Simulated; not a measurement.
# LiNbO2: field gradients as cell or settings change, part 3 of 4

More tests of how the quadrupolar parameters of LiNbO2 respond to changes of cell, atoms or settings. The cell is a refined structure from the COD. Its positions were relaxed in an earlier run. Planned: z stretched by -3 %, ions relaxed; z stretched by -2 %, ions relaxed; z stretched by -1 %, ions relaxed; z stretched by +1 %, ions relaxed.

DFT, PBE, plane-wave PAW, default files, scalar-relativistic, frozen cores. Earlier steps stand in the parts before.

## 4. Z stretched by -1 %, ions relaxed

input.yaml

```yaml
crystal:
  lattice:
    - [2.9209999115, 0.0, 0.0]
    - [-1.4604999557, 2.5296601278, 0.0]
    - [0.0, 0.0, 10.35441]
  atoms:
    - { symbol: Li, position: [0.0, 0.0, 0.0] }
    - { symbol: Li, position: [0.0, 0.0, 0.5] }
    - { symbol: Nb, position: [0.3333333333, 0.6666666667, 0.75], spin: 2.0 }
    - { symbol: Nb, position: [0.6666666667, 0.3333333333, 0.25], spin: 2.0 }
    - { symbol: O, position: [0.3333333333, 0.6666666667, 0.1232868518] }
    - { symbol: O, position: [0.6666666667, 0.3333333333, 0.6232868518] }
    - { symbol: O, position: [0.3333333333, 0.6666666667, 0.3767131482] }
    - { symbol: O, position: [0.6666666667, 0.3333333333, 0.8767131482] }
magnetization:
  spin_polarized: true
kpoints:
  mp_grid: { grid: [12, 12, 3] }
scf:
  occupations: { method: fermi_dirac, width: 0.02 }
hamiltonian:
  xc: pbe
  pseudopotentials: { kind: paw, frozen_core: stored }
output:
  forces: true
  stress: true
  populations: true
  efg: { quadrupole_moments_barn: { Li: -0.0401, Nb: -0.32, O: -0.02558 } }
relax:
  f_tol: 0.02
  max_steps: 60
```

On the command line:

```bash
> dft run input.yaml --threads 1 --pin off --max-ram 3072MiB --backend cpu --events-out ev --progress --plain --runs-dir out
```

The program printed:

```text
Warning: output.stress: scf.convergence.dr2_threshold = 1e-7 eV (the SCF's general default) is looser than the 8e-10 eV advised for a printed stress (1e-10 eV for each atom of the cell: 8). What an SCF threshold leaves in a stress goes as its square root, and in the free energy as the threshold itself, and one threshold admits the most on a small cell: of the crystals measured, under no hybrid functional and no lock of the moments, on runs that ended without the residual-converged pass, on stresses that held no estimate of that error, the worst erred by over 100 MPa in a component at 1e-7 eV an atom and by under 5 at 1e-10. Every solve of this run answers to scf.convergence.dr2_threshold, and the tensor of one is reported: a single SCF on the reported geometry and on this run's grids (its basis.xc_grid and basis.ecutrho_ratio typed), with scf.convergence.dr2_threshold at 8e-10 eV or tighter, prints it and tightens no other solve. Else set scf.convergence.dr2_threshold to 8e-10 eV or tighter. The threshold is an SCF's pass mark: one that does not reach it within its budget of iterations ends unconverged, or closes short of it on a stop that the run arms, and scf.convergence.dr2_threshold's page says what that costs each kind of run
Warning: RAYON_NUM_THREADS=1 ignored (pool sized by the plan → 1); use --threads N
Nb: output.efg is read without spin–orbit coupling, which moves field gradients at and beside such atoms by some per cent and up to a factor of two; PAW files take it under magnetization.noncollinear and magnetization.spin_orbit
Engine: dft, x86_64-unknown-linux-gnu
Pseudopotentials: kind: paw
Pseudopotential: Li, paw, valence charge 3, recommended cutoff 420 eV (normal), Li.paw
Pseudopotential: Nb, paw, valence charge 13, recommended cutoff 420 eV (normal), Nb.paw
Pseudopotential: O, paw, valence charge 6, recommended cutoff 420 eV (normal), O.paw
Functional definition: PBE
  parameter kappa = 0.804
  parameter beta = 0.06672455060314922
  exchange = pbe_x(kappa = kappa, mu = beta*pi^2/3)
  correlation = pbe_c(beta = beta)
Crystal: 8 atoms, lattice volume = 76.510 Å³
Basis set: ecut = 420 eV, 1487 PW (Γ), exchange–correlation on 40×40×144 points (8 copies of the dense FFT grid, shifted against one another)
Bands: 38, of which v1, the nominal top of the filled ones, is band 28 counted from 1 (27 counted from 0)
Symmetry: 24 space group operations
Space group: P63/mmc (ITA 194), of the structure as read, at distance tolerance 4.2e-5 Å
Magnetic group: BNS 194.263 (UNI 1493), of the structure as read, at distance tolerance 4.2e-5 Å
k-points: 38 of 432
Non-local potential: Li, projectors of the file, l = 0: 3, l = 1: 2, l = 2: 1
Non-local potential: Nb, projectors of the file, l = 0: 3, l = 1: 2, l = 2: 2, l = 3: 1
Non-local potential: O, projectors of the file, l = 0: 2, l = 1: 2, l = 2: 1
PAW form: soft (Blöchl's): semilocal exchange-correlation on the pseudo side does not see the compensation charge
PAW one-centre angular grid: Li, 110 points (default); XC on 64 Gauss nodes
PAW one-centre angular grid: Nb, 590 points (default); XC on 64 Gauss nodes
PAW one-centre angular grid: O, 110 points (default); XC on 64 Gauss nodes
Initial density: superposition of atomic densities (chi_scale 0.1, normalization cell, long waves kept (reshape's long-wave potential 0.13 eV rms))
Starting moments: Σ|m| = 4 μB on 2 of 8 sites
Initial wavefunctions: pseudopotential atomic-orbital guess
Functional: x = pbe(κ = 0.804, μ = 0.2195149727645171), c = pbe(β = 0.06672455060314922)
SCF iter   1: F=—  HF=-11790.192068 eV  |F-HF|=—  |Δ(HF+E_count)|=         —  Δρ=4.89e-2 (↑4.76e-2 ↓4.89e-2)  dr2=1.79e0  dr2_m=1.11e0  M=0.015 μB ∫|m|=1.350 μB  β_m=0.30  ethr=3.10e-3  ⟨swp⟩=6.7  Hψ=12846  notcnv=0
Mixer restart at iter 1: flushing history
preconditioner: auto → Resta (q_TF=auto, 2.590 Å⁻¹)  ε∞=5.5  [insulator: Δε(μ)=0.107 eV  Ē_g=12.023 eV  σ=0.020 eV  W_gap=0.76  n_scr=26 (ndim 8)  ℏωp=25.5 eV  f_vac=0.000  D(μ)=0.34/eV (n_scr^D=2)  ε∞_Penn≈5.5]
spin=Collinear: Resta preconditioning applied to the charge; magnetization (m = ρ↑ − ρ↓) channel mixes plain (no charge-response kernel on spin).
SCF iter   2: F=—  HF=-11791.254111 eV  |F-HF|=—  |Δ(HF+E_count)|=    1.06e0  Δρ=3.51e-2 (↑3.40e-2 ↓3.51e-2)  dr2=8.88e-1  dr2_m=5.77e-1  M=0.000 μB ∫|m|=1.064 μB  β_m=0.65  ethr=3.10e-3  ⟨swp⟩=1.9  Hψ=3913  notcnv=0  defer=37
SCF iter   3: F=—  HF=-11792.851316 eV  |F-HF|=—  |Δ(HF+E_count)|=    1.60e0  Δρ=1.11e-2 (↑6.08e-3 ↓1.11e-2)  dr2=7.07e-2  dr2_m=2.77e-2  M=0.000 μB ∫|m|=0.318 μB  β_m=0.65  ethr=1.59e-3  ⟨swp⟩=2.2  Hψ=4644  notcnv=0  defer=177
SCF iter   4: F=—  HF=-11792.902360 eV  |F-HF|=—  |Δ(HF+E_count)|=         —  Δρ=5.19e-3 (↑5.19e-3 ↓3.85e-3)  dr2=5.48e-3  dr2_m=1.32e-2  M=0.000 μB ∫|m|=0.121 μB  β_m=0.65  ethr=1.26e-4  ⟨swp⟩=2.5  Hψ=5349  notcnv=0  defer=171
SCF iter   5: F=—  HF=-11792.908951 eV  |F-HF|=—  |Δ(HF+E_count)|=   6.59e-3  Δρ=2.36e-3 (↑2.36e-3 ↓1.93e-3)  dr2=1.02e-3  dr2_m=3.01e-3  M=0.000 μB ∫|m|=0.061 μB  β_m=0.83  ethr=9.79e-6  ⟨swp⟩=2.0  Hψ=4714  notcnv=0  defer=197
SCF iter   6: F=—  HF=-11792.911217 eV  |F-HF|=—  |Δ(HF+E_count)|=   2.27e-3  Δρ=1.86e-4 (↑1.37e-4 ↓1.86e-4)  dr2=7.73e-5  dr2_m=7.48e-6  M=0.000 μB ∫|m|=0.004 μB  β_m=0.91  ethr=1.82e-6  ⟨swp⟩=2.0  Hψ=5211  notcnv=0  defer=197
SCF iter   7: F=—  HF=-11792.911222 eV  |F-HF|=—  |Δ(HF+E_count)|=   5.06e-6  Δρ=5.72e-5 (↑5.63e-5 ↓5.72e-5)  dr2=1.17e-5  dr2_m=3.34e-8  M=0.000 μB ∫|m|=0.000 μB  β_m=0.95  ethr=1.38e-7  ⟨swp⟩=2.0  Hψ=4013  notcnv=0  defer=197
SCF iter   8: F=—  HF=-11792.911223 eV  |F-HF|=—  |Δ(HF+E_count)|=   1.12e-6  Δρ=1.99e-5 (↑1.99e-5 ↓1.50e-5)  dr2=1.07e-6  dr2_m=8.88e-9  M=0.000 μB ∫|m|=0.000 μB  β_m=0.98  ethr=2.09e-8  ⟨swp⟩=2.2  Hψ=3761  notcnv=0  defer=197
SCF iter   9: F=-11792.911223 eV  HF=-11792.911223 eV  |F-HF|=5.53e-9  |Δ(HF+E_count)|=   2.46e-8  Δρ=2.44e-6 (↑2.44e-6 ↓1.24e-6)  dr2=1.27e-8  dr2_m=5.46e-10  M=0.000 μB ∫|m|=0.000 μB  ethr=1.91e-9  ⟨swp⟩=1.1  Hψ=7175  notcnv=0
WARN: the starting moments were not kept: the SCF closed with an absolute magnetisation of 3.3e-5 μB, where they sum to 4 μB in size (2 sites). That is at most 0.1 of that sum. Measured as dr2_m measures the in/out step, that magnetisation stands 1.4e-10 eV from none, at or under the dr2_threshold of 1.0e-5 eV: it is no larger than a step whose dr2_m would equal this threshold. The system may hold no moment; this SCF shows only that its start led to no more than that. To try another start: raise the starting moments (crystal.atoms[].spin, magnetization.per_species, magnetization.initial_magnetization, or on a non-collinear deck that types none of these the spinor_matrix: blocks that start its atoms; where the total moment is fixed, keep their sum and leave initial_magnetization as it is; typed ones take the place of any that the run laid by itself, positive ones on a crystal's lanthanoids without a Hubbard term where scf.initial_density.shell_occupations: [] is typed) or, if the notice of its spin-set hold's release reads "site moments contracting" or "site moments show no strong build", lengthen the hold (scf.mixing.spin_hold: { on: { confirm: 4 } }). Each may lead to a state that holds a moment. A second SCF, from the converged charge density, with the starting moments and any scf.initial_density.shell_occupations laid on it anew, would have followed, and was not run: the deck does not ask for one (magnetization.retry_lost_moments is false, the default). To let it run, set magnetization.retry_lost_moments: true and run the deck again, where that key's refused combinations let it; where memory then withholds it, that run's warning says so.
SCF 1 converged in 9 iterations: F = -11792.911223 eV  dr2 = 1.27e-8
relax step   1: F+E_penalty+E_count = -11792.91122317 eV  Δ(F+E_penalty+E_count) = +0.000e0 eV  max|allowed force component| = 2.248e-1 eV/Å  Δτ_max = 0.0000 Å  (9 SCF iters, dr2 threshold 1.00e-5 eV, accepted)
Initial density: handed on by an earlier stage of this run
Starting moments: Σ|m| = 4 μB on 2 of 8 sites; this step starts from the density that it was given
Initial wavefunctions: those handed on with the density
iter 1 solved again at ethr=1.88e-6 eV; its pass at ethr=3.10e-3 eV (dr2=1.05e-3 eV) is discarded
SCF iter   1: F=—  HF=-11792.915547 eV  |F-HF|=—  |Δ(HF+E_count)|=         —  Δρ=7.24e-4 (↑7.24e-4 ↓7.22e-4)  dr2=1.08e-3  dr2_m=6.22e-10  M=0.000 μB ∫|m|=0.000 μB  β_m=0.65  ethr=1.88e-6  ⟨swp⟩=1.8  Hψ=8094  notcnv=0  defer=190
preconditioner: auto → Resta (q_TF=auto, 2.590 Å⁻¹)  ε∞=5.4  [insulator: Δε(μ)=1.610 eV  Ē_g=12.153 eV  σ=0.020 eV  W_gap=1.00  n_scr=26 (ndim 8)  ℏωp=25.5 eV  f_vac=0.000  D(μ)=0.00/eV (n_scr^D=0)  ε∞_Penn≈5.4]
spin=Collinear: Resta preconditioning applied to the charge; magnetization (m = ρ↑ − ρ↓) channel mixes plain (no charge-response kernel on spin).
SCF iter   2: F=—  HF=-11792.915300 eV  |F-HF|=—  |Δ(HF+E_count)|=   2.46e-4  Δρ=3.08e-4 (↑3.07e-4 ↓3.08e-4)  dr2=1.99e-4  dr2_m=2.25e-10  M=0.000 μB ∫|m|=0.000 μB  β_m=0.40  ethr=1.88e-6  ⟨swp⟩=2.1  Hψ=4749  notcnv=0  defer=190
SCF iter   3: F=—  HF=-11792.915393 eV  |F-HF|=—  |Δ(HF+E_count)|=   9.24e-5  Δρ=1.42e-4 (↑1.42e-4 ↓1.42e-4)  dr2=4.15e-5  dr2_m=1.59e-10  M=0.000 μB ∫|m|=0.000 μB  β_m=0.70  ethr=3.55e-7  ⟨swp⟩=2.0  Hψ=3884  notcnv=0  defer=190
SCF iter   4: F=—  HF=-11792.915562 eV  |F-HF|=—  |Δ(HF+E_count)|=   1.69e-4  Δρ=4.25e-5 (↑4.25e-5 ↓4.25e-5)  dr2=1.24e-5  dr2_m=5.78e-12  M=0.000 μB ∫|m|=0.000 μB  β_m=0.85  ethr=7.41e-8  ⟨swp⟩=2.0  Hψ=4712  notcnv=0  defer=190
SCF iter   5: F=—  HF=-11792.915560 eV  |F-HF|=—  |Δ(HF+E_count)|=   1.94e-6  Δρ=7.50e-6 (↑7.50e-6 ↓7.48e-6)  dr2=1.86e-7  dr2_m=8.54e-13  M=0.000 μB ∫|m|=0.000 μB  β_m=0.92  ethr=2.22e-8  ⟨swp⟩=2.0  Hψ=3878  notcnv=0  defer=190
SCF iter   6: F=-11792.915560 eV  HF=-11792.915560 eV  |F-HF|=3.23e-7  |Δ(HF+E_count)|=   1.88e-7  Δρ=9.09e-6 (↑9.09e-6 ↓9.09e-6)  dr2=3.60e-7  dr2_m=1.23e-14  M=0.000 μB ∫|m|=0.000 μB  ethr=3.33e-10  ⟨swp⟩=1.8  Hψ=7312  notcnv=0
the starting moments were not kept: the SCF closed with an absolute magnetisation of 1.5e-7 μB, where they sum to 4 μB in size (2 sites). That is at most 0.1 of that sum. Measured as dr2_m measures the in/out step, that magnetisation stands 2.6e-15 eV from none, at or under the dr2_threshold of 3.2e-6 eV: it is no larger than a step whose dr2_m would equal this threshold.
SCF 2 converged in 6 iterations: F = -11792.915560 eV  dr2 = 3.60e-7
relax step   2: F+E_penalty+E_count = -11792.91555959 eV  Δ(F+E_penalty+E_count) = -4.336e-3 eV  max|allowed force component| = 1.244e-4 eV/Å  Δτ_max = 0.0097 Å  (6 SCF iters, dr2 threshold 3.16e-6 eV, accepted)
iter 1 solved again at ethr=1.18e-10 eV; its pass at ethr=3.10e-3 eV (dr2=6.58e-8 eV) is discarded
SCF iter   1: F=—  HF=-11792.915560 eV  |F-HF|=—  |Δ(HF+E_count)|=         —  Δρ=4.13e-6 (↑4.13e-6 ↓4.13e-6)  dr2=6.59e-8  dr2_m=1.35e-14  M=0.000 μB ∫|m|=0.000 μB  β_m=0.65  ethr=1.18e-10  ⟨swp⟩=1.0  Hψ=7602  notcnv=0  defer=188
preconditioner: auto → Resta (q_TF=auto, 2.590 Å⁻¹)  ε∞=5.4  [insulator: Δε(μ)=1.612 eV  Ē_g=12.164 eV  σ=0.020 eV  W_gap=1.00  n_scr=26 (ndim 8)  ℏωp=25.5 eV  f_vac=0.000  D(μ)=0.00/eV (n_scr^D=0)  ε∞_Penn≈5.4]
spin=Collinear: Resta preconditioning applied to the charge; magnetization (m = ρ↑ − ρ↓) channel mixes plain (no charge-response kernel on spin).
SCF iter   2: F=-11792.915560 eV  HF=-11792.915560 eV  |F-HF|=5.27e-8  |Δ(HF+E_count)|=   8.01e-8  Δρ=3.39e-6 (↑3.39e-6 ↓3.39e-6)  dr2=6.24e-8  dr2_m=7.32e-15  M=0.000 μB ∫|m|=0.000 μB  ethr=1.18e-10  ⟨swp⟩=2.0  Hψ=7472  notcnv=0
the starting moments were not kept: the SCF closed with an absolute magnetisation of 1.3e-7 μB, where they sum to 4 μB in size (2 sites). That is at most 0.1 of that sum. Measured as dr2_m measures the in/out step, that magnetisation stands 1.7e-15 eV from none, at or under the dr2_threshold of 1.0e-7 eV: it is no larger than a step whose dr2_m would equal this threshold.
SCF 3 converged in 2 iterations: F = -11792.915560 eV  dr2 = 6.24e-8
relax step   3: F+E_penalty+E_count = -11792.91555980 eV  Δ(F+E_penalty+E_count) = -2.098e-7 eV  max|allowed force component| = 5.495e-5 eV/Å  Δτ_max = 0.0000 Å  (2 SCF iters, accepted)
NSCF: frozen V_eff on 38 k-points
the band table was solved once a step of the walk had ended and its energy, with any forces and stress, was formed, with the checks that follow a solve (12759 applications of the Hamiltonian). They found nothing against the state; the energy, forces and stress were not computed again (output.eigenvalues in the input reference)
SCF converged after 2 iterations
Magnetization: 0.0000 μB (28.0000 up, 28.0000 down)
Absolute magnetization: 0.0000 μB (∫|ρ↑−ρ↓|, with the PAW one-centre terms)
Spin contamination: 0.0000 ħ² per cell (⟨S²⟩ above its minimum at these occupations)
Per-site moments (μB) at R_I (Å): [(-6.434086788686771e-10, 0.8700804827538605), (-6.434087107994517e-10, 0.8700804827538604), (-1.2770826944770228e-8, 0.883848719732873), (-1.2770826975349239e-8, 0.8838487197328732), (9.215153388084648e-9, 0.8700804827538607), (9.21515334054279e-9, 0.8700804827538605), (9.215153371022792e-9, 0.8700804827538604), (9.215153403028753e-9, 0.8700804827538605)]
Free energy (F): -11792.915560 eV
Harris-Foulkes:  -11792.915560 eV  (|F-HF|=5.27e-8)
Internal energy: -11792.915560 eV  (E = F + TS)
E sigma→0 (E₀):  -11792.915560 eV
Fermi energy:    14.297245 eV
--- Per-component energies (eV) ---
  E_band       = -329.574903
  E_kinetic    = 1542.456898
  E_local      = -3208.240045  (includes V_loc(G=0)·N_el)
  E_nonlocal   = 361.052866
  E_hartree    = 1096.756406
  E_xc         = -672.636812
  E_vxc        = -836.953069  (∫ρ·V_xc dr)
  E_paw        = -6819.909466  (= ΣΔE_a)
  E_vpaw       = -381.407991  (= ΣTr[D̂ρ^β])
  E_aug_tail   = 0.009914  (compensation charges beyond the density's cutoff)
  E_ewald      = -4092.405322
  E_smearing   = -0.000000  (= −TS)
  E_closure    = 0.000000  (closes the sum)
  Σ components = -11792.915560   (vs F -11792.915560, Δ=0.00e0)
--- Forces (eV/Å), atoms counted from 1 ---
  atom   1  Li     0.00000000     0.00000000     0.00000000
  atom   2  Li    -0.00000000    -0.00000000     0.00000000
  atom   3  Nb     0.00000000    -0.00000000     0.00000000
  atom   4  Nb    -0.00000000     0.00000000     0.00000000
  atom   5  O     -0.00000000     0.00000000    -0.00005495
  atom   6  O      0.00000000    -0.00000000    -0.00005495
  atom   7  O     -0.00000000     0.00000000     0.00005495
  atom   8  O      0.00000000    -0.00000000     0.00005495
  max |Σ_I F_I| component: 5.55e-17 eV/Å
--- Stress (GPa, compression-positive) ---
        0.596691      -0.000000       0.000000
       -0.000000       0.596691       0.000000
        0.000000       0.000000       4.281283
  P = ⅓ Tr σ = 1.8249 GPa (18.249 kbar)
--- PAW observables at the nuclei: V_zz in 10²¹ V/m², potentials from the cell's mean, atoms counted from 1 ---
  atom   1  Li V_zz =    +0.041233   η = 0.0000   by run symmetry: allowed   C_q = -0.0400 MHz
            electrostatic potential = -175.515674 V   contact ρ = 94.451756 e/Å³   contact ρ_s (e/Å³): all electrons -0.000000, valence -0.000000
  atom   2  Li V_zz =    +0.041233   η = 0.0000   by run symmetry: allowed   C_q = -0.0400 MHz
            electrostatic potential = -175.515674 V   contact ρ = 94.451756 e/Å³   contact ρ_s (e/Å³): all electrons -0.000000, valence -0.000000
  atom   3  Nb V_zz =    +4.208025   η = 0.0000   by run symmetry: allowed   C_q = -32.5599 MHz
            electrostatic potential = -6138.088215 V   contact ρ = 540904.176107 e/Å³   contact ρ_s (e/Å³): all electrons -0.000000, valence +0.000000
  atom   4  Nb V_zz =    +4.208025   η = 0.0000   by run symmetry: allowed   C_q = -32.5599 MHz
            electrostatic potential = -6138.088215 V   contact ρ = 540904.176107 e/Å³   contact ρ_s (e/Å³): all electrons -0.000000, valence +0.000000
  atom   5  O  V_zz =    -1.986381   η = 0.0000   by run symmetry: allowed   C_q = +1.2286 MHz
            electrostatic potential = -627.007838 V   contact ρ = 2156.760846 e/Å³   contact ρ_s (e/Å³): all electrons +0.000000, valence +0.000000
  atom   6  O  V_zz =    -1.986381   η = 0.0000   by run symmetry: allowed   C_q = +1.2286 MHz
            electrostatic potential = -627.007838 V   contact ρ = 2156.760846 e/Å³   contact ρ_s (e/Å³): all electrons +0.000000, valence +0.000000
  atom   7  O  V_zz =    -1.986381   η = 0.0000   by run symmetry: allowed   C_q = +1.2286 MHz
            electrostatic potential = -627.007838 V   contact ρ = 2156.760846 e/Å³   contact ρ_s (e/Å³): all electrons +0.000000, valence +0.000000
  atom   8  O  V_zz =    -1.986381   η = 0.0000   by run symmetry: allowed   C_q = +1.2286 MHz
            electrostatic potential = -627.007838 V   contact ρ = 2156.760846 e/Å³   contact ρ_s (e/Å³): all electrons +0.000000, valence +0.000000
--- Band table (eV; the first three rows and the last of 76) ---
  k-point 0 ↑: bands = ["-42.3517", "-42.3516", "-32.3494", "-32.3491", "-18.7294", "-18.7281", "-17.8280", "-17.8280", "-17.8280", "-17.8280", "-6.9504", "-6.7455", "-5.7760", "-5.5166", "5.5014", "6.4833", "8.2755", "8.3503", "8.3503", "8.3952", "8.3952", "9.0484", "9.0484", "9.1408", "9.1408", "9.9244", "13.1043", "13.5052", "15.1171", "15.1171", "15.2096", "15.2096", "16.3814", "16.3814", "16.4242", "16.4251", "16.4842", "16.4842"]
  k-point 1 ↑: bands = ["-42.3517", "-42.3517", "-32.3493", "-32.3492", "-18.7291", "-18.7284", "-17.8280", "-17.8280", "-17.8280", "-17.8280", "-6.9064", "-6.8054", "-5.7026", "-5.5744", "5.6812", "6.1415", "8.3606", "8.3606", "8.3830", "8.3830", "8.7569", "9.0724", "9.0724", "9.1187", "9.1187", "9.5442", "13.2427", "13.4368", "15.1403", "15.1403", "15.1865", "15.1865", "16.4067", "16.4067", "16.4191", "16.4199", "16.4582", "16.4582"]
  k-point 2 ↑: bands = ["-42.3398", "-42.3397", "-32.3477", "-32.3474", "-18.7058", "-18.7044", "-17.9253", "-17.9253", "-17.8470", "-17.8470", "-6.8697", "-6.6639", "-5.7953", "-5.5422", "5.6129", "6.6083", "8.0612", "8.1067", "8.1897", "8.4146", "8.4853", "8.8124", "8.9297", "9.0475", "9.2312", "9.9545", "13.0386", "13.2053", "15.1786", "15.1978", "15.2918", "15.3037", "16.2338", "16.3153", "16.5213", "16.6125", "16.7789", "16.9003"]
  k-point 37 ↓: bands = ["-42.1474", "-42.1474", "-32.3208", "-32.3208", "-18.8618", "-18.8618", "-18.6301", "-18.6300", "-18.3147", "-18.3147", "-6.0292", "-6.0292", "-5.5744", "-5.5744", "5.9188", "5.9347", "6.9329", "6.9329", "7.3853", "7.3853", "7.7414", "7.7717", "8.4674", "8.4674", "8.9129", "8.9129", "12.8652", "12.8838", "15.5172", "15.5172", "17.4541", "17.4541", "17.5585", "17.5585", "17.6053", "17.7229", "22.4065", "22.4065"]
--- Relaxed structure (3 steps of the walk, 3 accepted, 0 SCFs on fresh bases) ---
  F+E_penalty+E_count = -11792.91555980 eV   max|allowed force component| = 5.495e-5 eV/Å
  atoms:
    - { symbol: Li, position: [-5.389946458566771e-35, 4.1239217937676646e-35, 0.0] }
    - { symbol: Li, position: [-6.658845472038193e-35, 1.586123766781383e-35, 0.5] }
    - { symbol: Nb, position: [0.33333333333333337, 0.6666666666666666, 0.75] }
    - { symbol: Nb, position: [0.6666666666666667, 0.3333333333333333, 0.25] }
    - { symbol: O, position: [0.33333333333333337, 0.6666666666666666, 0.12235258657876333] }
    - { symbol: O, position: [0.6666666666666667, 0.3333333333333333, 0.6223525865787634] }
    - { symbol: O, position: [0.33333333333333337, 0.6666666666666666, 0.37764741342123676] }
    - { symbol: O, position: [0.6666666666666667, 0.3333333333333333, 0.8776474134212368] }
--- Löwdin populations: 8 sites ---
  site symbol       q [e]    m [muB]
     0     Li      2.2620    -0.0000
     1     Li      2.2620    -0.0000
     2     Nb     12.1300    -0.0000
     3     Nb     12.1300    -0.0000
     4      O      6.7282     0.0000
     5      O      6.7282     0.0000
     6      O      6.7282     0.0000
     7      O      6.7282     0.0000
  spilling = 0.005413 (of n_electrons = 56.000000)
```

Run time: 66 s. Hardware: 1 thread of Intel Xeon at 2.50GHz (Skylake/Cascade Lake), shared host; peak memory 0.53 GiB.

Step by step:

```csv
step,energy change (eV),largest force component (eV/Å)
1,0.0000,0.225
2,-0.0043,0.000
3,-0.0043,0.000
```

Largest displacement: 0.010 Å (atom 7 and its like, O); mean 0.005 Å.

At the end: gap on the mesh 1.61 eV, largest force 0.000 eV/Å, pressure 1.8 GPa.

Against step 2 (V_zz in 10²¹ V/m²):

```csv
site,atoms,"V_zz, step 2","V_zz, step 4","η, step 2","η, step 4"
Li,"1, 2",0.071,0.041,0.00,0.00
Nb,"3, 4",4.33,4.21,0.00,0.00
O,"5, 6, 7, …",-2.30,-1.99,0.00,0.00
```

The sizes of the gradients above 0.15 moved by 14 % at O (-2.30 to -1.99). With rigid cores the core electrons don't respond to the crystal's field.

(Continued in part 4 of 4.)
